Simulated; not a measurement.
# C₂H₈BNO (built from SMILES COB(C)N; bonds differ from it in a structure shown): search for a transition state, part 2 of 3

Gaussian basis; PBE0-D4.

## (7) Relaxing after a step of 0.30 Å one way along the mode

Contents of downa/in.yaml:

```yaml
crystal:
  periodic: [false, false, false]
  atoms:
    - {symbol: B, position_ang: [-0.570241, -0.062602, -0.720980]}
    - {symbol: O, position_ang: [0.131253, -1.022824, 0.481207]}
    - {symbol: C, position_ang: [1.329551, -0.572949, 1.125300]}
    - {symbol: N, position_ang: [-0.346717, -0.846189, -1.755815]}
    - {symbol: H, position_ang: [0.347671, -1.601674, -0.174995]}
    - {symbol: C, position_ang: [-1.149782, 1.273347, -0.137187]}
    - {symbol: H, position_ang: [2.049171, -0.216363, 0.384760]}
    - {symbol: H, position_ang: [1.046679, 0.239703, 1.793087]}
    - {symbol: H, position_ang: [1.742940, -1.396745, 1.705210]}
    - {symbol: H, position_ang: [-0.666926, -0.660751, -2.683423]}
    - {symbol: H, position_ang: [-1.606911, 1.836588, -0.953990]}
    - {symbol: H, position_ang: [-0.388023, 1.921600, 0.311623]}
    - {symbol: H, position_ang: [-1.918666, 1.108759, 0.625205]}
basis:
  gaussian: {orbitals: def2-TZVP}
hamiltonian: {xc: pbe0, dispersion: d4}
relax: {f_tol: 0.005, max_steps: 200}
```

Launch:

```bash
$ dft run in.yaml --threads 8 --pin off --events-out ev --progress --plain --max-ram 19148MiB
```

The log of the run:

```text
Functional definition: PBE0
  name "PBE0"
  cite "Adamo & Barone, J. Chem. Phys. 110, 6158 (1999) doi:10.1063/1.478522"
  cite "Perdew, Burke & Ernzerhof, Phys. Rev. Lett. 77, 3865 (1996) doi:10.1103/PhysRevLett.77.3865"
  parent pbe
  parameter a = 0.25
  parameter kappa = 0.804
  parameter beta = 0.06672455060314922
  exchange = (1 - a)*pbe_x(kappa = kappa, mu = beta*pi^2/3) + a*exact_x
  correlation = pbe_c(beta = beta)
1187 factors; their error is unknown
mean field evaluation 1: about -6399.2755 eV, gradient 8.2e1 eV
mean field evaluation 2: about -6384.1394 eV, gradient 1.1e2 eV
mean field evaluation 4: about -6412.4772 eV, gradient 6.5e0 eV
mean field evaluation 8: about -6412.5688 eV, gradient 1.4e-1 eV
mean field evaluation 16: about -6412.5612 eV, gradient 2.9e-4 eV
mean field -6412.56116642 eV, -235.6572762760 hartree, gradient 5.4e-5 eV, S^2 0.000000; 0 other end points of the search recorded, 0 dependent functions left out
the calculation of the forces begins
reference -6412.56119899 eV, -235.6572774726 hartree; 20, 20 occupied and 183, 183 virtual orbitals, 1187 factors
relax step   1: F+E_penalty+E_count = -6412.74388670 eV  Δ(F+E_penalty+E_count) = +0.000e0 eV  max|allowed force component| = 3.642e0 eV/Å  Δτ_max = 0.0000 Å  (28 SCF iters, accepted)
these checks for a lower state are left out or cut short: starts, cluster_reference, orbital_swaps, neighbouring_geometries, increment
1187 factors; their error is unknown
mean field -6412.75842035 eV, -235.6645252240 hartree, gradient 9.9e-6 eV, S^2 0.000000; 0 other end points of the search recorded, 0 dependent functions left out
the calculation of the forces begins
reference -6412.75845298 eV, -235.6645264231 hartree; 20, 20 occupied and 183, 183 virtual orbitals, 1187 factors
relax step   2: F+E_penalty+E_count = -6412.94155809 eV  Δ(F+E_penalty+E_count) = -1.977e-1 eV  max|allowed force component| = 7.658e-1 eV/Å  Δτ_max = 0.0626 Å  (32 SCF iters, accepted)
these checks for a lower state are left out or cut short: starts, cluster_reference, orbital_swaps, neighbouring_geometries, increment
1187 factors; their error is unknown
mean field evaluation 32: about -6412.7723 eV, gradient 9.8e-6 eV
mean field -6412.77226599 eV, -235.6650340421 hartree, gradient 9.8e-6 eV, S^2 0.000000; 0 other end points of the search recorded, 0 dependent functions left out
the calculation of the forces begins
reference -6412.77229862 eV, -235.6650352412 hartree; 20, 20 occupied and 183, 183 virtual orbitals, 1187 factors
relax step   3: F+E_penalty+E_count = -6412.95561750 eV  Δ(F+E_penalty+E_count) = -1.406e-2 eV  max|allowed force component| = 1.568e-1 eV/Å  Δτ_max = 0.0314 Å  (33 SCF iters, accepted)
these checks for a lower state are left out or cut short: starts, cluster_reference, orbital_swaps, neighbouring_geometries, increment
1187 factors; their error is unknown
mean field -6412.77547303 eV, -235.6651518984 hartree, gradient 9.7e-6 eV, S^2 0.000000; 0 other end points of the search recorded, 0 dependent functions left out
the calculation of the forces begins
reference -6412.77550566 eV, -235.6651530975 hartree; 20, 20 occupied and 183, 183 virtual orbitals, 1187 factors
relax step   4: F+E_penalty+E_count = -6412.95857995 eV  Δ(F+E_penalty+E_count) = -2.962e-3 eV  max|allowed force component| = 9.807e-2 eV/Å  Δτ_max = 0.0277 Å  (32 SCF iters, accepted)
these checks for a lower state are left out or cut short: starts, cluster_reference, orbital_swaps, neighbouring_geometries, increment
1187 factors; their error is unknown
mean field -6412.77703601 eV, -235.6652093370 hartree, gradient 9.7e-6 eV, S^2 0.000000; 0 other end points of the search recorded, 0 dependent functions left out
the calculation of the forces begins
reference -6412.77706862 eV, -235.6652105355 hartree; 20, 20 occupied and 183, 183 virtual orbitals, 1187 factors
relax step   5: F+E_penalty+E_count = -6412.96023022 eV  Δ(F+E_penalty+E_count) = -1.650e-3 eV  max|allowed force component| = 8.685e-2 eV/Å  Δτ_max = 0.0151 Å  (32 SCF iters, accepted)
these checks for a lower state are left out or cut short: starts, cluster_reference, orbital_swaps, neighbouring_geometries, increment
1187 factors; their error is unknown
mean field -6412.77804243 eV, -235.6652463222 hartree, gradient 9.8e-6 eV, S^2 0.000000; 0 other end points of the search recorded, 0 dependent functions left out
the calculation of the forces begins
reference -6412.77807503 eV, -235.6652475201 hartree; 20, 20 occupied and 183, 183 virtual orbitals, 1187 factors
relax step   6: F+E_penalty+E_count = -6412.96125065 eV  Δ(F+E_penalty+E_count) = -1.020e-3 eV  max|allowed force component| = 2.130e-2 eV/Å  Δτ_max = 0.0209 Å  (32 SCF iters, accepted)
these checks for a lower state are left out or cut short: starts, cluster_reference, orbital_swaps, neighbouring_geometries, increment
1187 factors; their error is unknown
mean field -6412.77824629 eV, -235.6652538139 hartree, gradient 9.7e-6 eV, S^2 0.000000; 0 other end points of the search recorded, 0 dependent functions left out
the calculation of the forces begins
reference -6412.77827890 eV, -235.6652550122 hartree; 20, 20 occupied and 183, 183 virtual orbitals, 1187 factors
relax step   7: F+E_penalty+E_count = -6412.96139284 eV  Δ(F+E_penalty+E_count) = -1.422e-4 eV  max|allowed force component| = 1.433e-2 eV/Å  Δτ_max = 0.0056 Å  (33 SCF iters, accepted)
these checks for a lower state are left out or cut short: starts, cluster_reference, orbital_swaps, neighbouring_geometries, increment
1187 factors; their error is unknown
mean field evaluation 64: about -6412.7784 eV, gradient 2.1e-4 eV
mean field -6412.77837356 eV, -235.6652584912 hartree, gradient 9.7e-6 eV, S^2 0.000000; 0 other end points of the search recorded, 0 dependent functions left out
the calculation of the forces begins
reference -6412.77840619 eV, -235.6652596901 hartree; 20, 20 occupied and 183, 183 virtual orbitals, 1187 factors
relax step   8: F+E_penalty+E_count = -6412.96145341 eV  Δ(F+E_penalty+E_count) = -6.057e-5 eV  max|allowed force component| = 4.206e-3 eV/Å  Δτ_max = 0.0059 Å  (33 SCF iters, accepted)
these checks for a lower state are left out or cut short: starts, cluster_reference, orbital_swaps, neighbouring_geometries, increment
1187 factors; their error is unknown
mean field -6412.77840342 eV, -235.6652595885 hartree, gradient 9.7e-6 eV, S^2 0.000000; 0 other end points of the search recorded, 0 dependent functions left out
the calculation of the forces begins
reference -6412.77843606 eV, -235.6652607879 hartree; 20, 20 occupied and 183, 183 virtual orbitals, 1187 factors
relax step   9: F+E_penalty+E_count = -6412.96146770 eV  Δ(F+E_penalty+E_count) = -1.429e-5 eV  max|allowed force component| = 4.377e-3 eV/Å  Δτ_max = 0.0036 Å  (33 SCF iters, accepted)
these checks for a lower state are left out or cut short: starts, cluster_reference, orbital_swaps, neighbouring_geometries, increment
1187 factors; their error is unknown
mean field -6412.77843787 eV, -235.6652608542 hartree, gradient 9.7e-6 eV, S^2 0.000000; 0 other end points of the search recorded, 0 dependent functions left out
the calculation of the forces begins
reference -6412.77847053 eV, -235.6652620548 hartree; 20, 20 occupied and 183, 183 virtual orbitals, 1187 factors
relax step  10: F+E_penalty+E_count = -6412.96148915 eV  Δ(F+E_penalty+E_count) = -2.145e-5 eV  max|allowed force component| = 5.885e-3 eV/Å  Δτ_max = 0.0110 Å  (33 SCF iters, accepted)
these checks for a lower state are left out or cut short: starts, cluster_reference, orbital_swaps, neighbouring_geometries, increment
1187 factors; their error is unknown
mean field -6412.77842720 eV, -235.6652604624 hartree, gradient 9.7e-6 eV, S^2 0.000000; 0 other end points of the search recorded, 0 dependent functions left out
the calculation of the forces begins
reference -6412.77845988 eV, -235.6652616633 hartree; 20, 20 occupied and 183, 183 virtual orbitals, 1187 factors
relax step  11: F+E_penalty+E_count = -6412.96149121 eV  Δ(F+E_penalty+E_count) = -2.058e-6 eV  max|allowed force component| = 2.997e-3 eV/Å  Δτ_max = 0.0052 Å  (33 SCF iters, accepted)
1187 factors; their error is unknown
mean field evaluation 96: about -6399.4991 eV, gradient 8.1e1 eV
mean field -6412.77842720 eV, -235.6652604624 hartree, gradient 9.7e-6 eV, S^2 0.000000; 1 other end points of the search recorded, 0 dependent functions left out
the calculation of the forces begins
reference -6412.77845988 eV, -235.6652616633 hartree; 20, 20 occupied and 183, 183 virtual orbitals, 1187 factors
Total energy: -6412.96152389 eV, -235.6719891414 hartree
Atom 0 at    -0.546856    -0.091571    -0.718778 Å, force    -0.002997    -0.001188     0.001081 eV/Å
Atom 1 at     0.130393    -1.020456     0.465743 Å, force     0.002423     0.000730    -0.001954 eV/Å
Atom 2 at     1.297566    -0.539106     1.139641 Å, force    -0.001600    -0.000476    -0.001451 eV/Å
Atom 3 at    -0.364211    -0.851436    -1.788306 Å, force    -0.000542    -0.002136     0.001929 eV/Å
Atom 4 at     0.350943    -1.690079    -0.227280 Å, force    -0.000166    -0.000828     0.000843 eV/Å
Atom 5 at    -1.111199     1.247591    -0.139152 Å, force    -0.000534     0.002562    -0.000239 eV/Å
Atom 6 at     2.040678    -0.195555     0.416852 Å, force     0.000311     0.000047    -0.000089 eV/Å
Atom 7 at     0.983753     0.287066     1.773604 Å, force     0.000137     0.000257     0.000286 eV/Å
Atom 8 at     1.705172    -1.339183     1.756716 Å, force     0.000089    -0.000095    -0.000118 eV/Å
Atom 9 at    -0.714539    -0.584951    -2.694986 Å, force     0.002429     0.001639     0.000041 eV/Å
Atom 10 at    -1.627763     1.811746    -0.917321 Å, force     0.000157     0.000440     0.000824 eV/Å
Atom 11 at    -0.322697     1.895464     0.258542 Å, force    -0.000598    -0.000344    -0.000620 eV/Å
Atom 12 at    -1.821241     1.070370     0.674727 Å, force     0.000892    -0.000608    -0.000533 eV/Å
Dipole moment:     0.383528     0.144172     0.622219 e Å
```

Run time: 19 s. Hardware: 8 threads of Arm Neoverse V1, shared host.

Step by step:

| step | energy from step 1 (eV) | largest force component (eV/Å) |
| --- | --- | --- |
| 1 | 0.0000 | 3.6417 |
| 2 | -0.1977 | 0.7658 |
| 3 | -0.2117 | 0.1568 |
| 4 | -0.2147 | 0.0981 |
| 5 | -0.2163 | 0.0869 |
| 6 | -0.2174 | 0.0213 |
| 7 | -0.2175 | 0.0143 |
| 8 | -0.2176 | 0.0042 |
| 9 | -0.2176 | 0.0044 |
| 10 | -0.2176 | 0.0059 |
| 11 | -0.2176 | 0.0030 |

Distances of close pairs at the start and the end, largest changes first:

| bond | before (Å) | after (Å) | change (Å) |
| --- | --- | --- | --- |
| O2–H5 | 0.901 | 0.989 | +0.087 |
| B1–O2 | 1.691 | 1.651 | -0.040 |
| N4–H10 | 0.999 | 1.008 | +0.009 |
| B1–N4 | 1.317 | 1.325 | +0.007 |
| B1–C6 | 1.569 | 1.565 | -0.004 |
| O2–C3 | 1.433 | 1.431 | -0.002 |
| C3–H8 | 1.089 | 1.088 | -0.002 |
| C6–H11 | 1.092 | 1.091 | -0.001 |

(Part 2 of 3 ends here.)
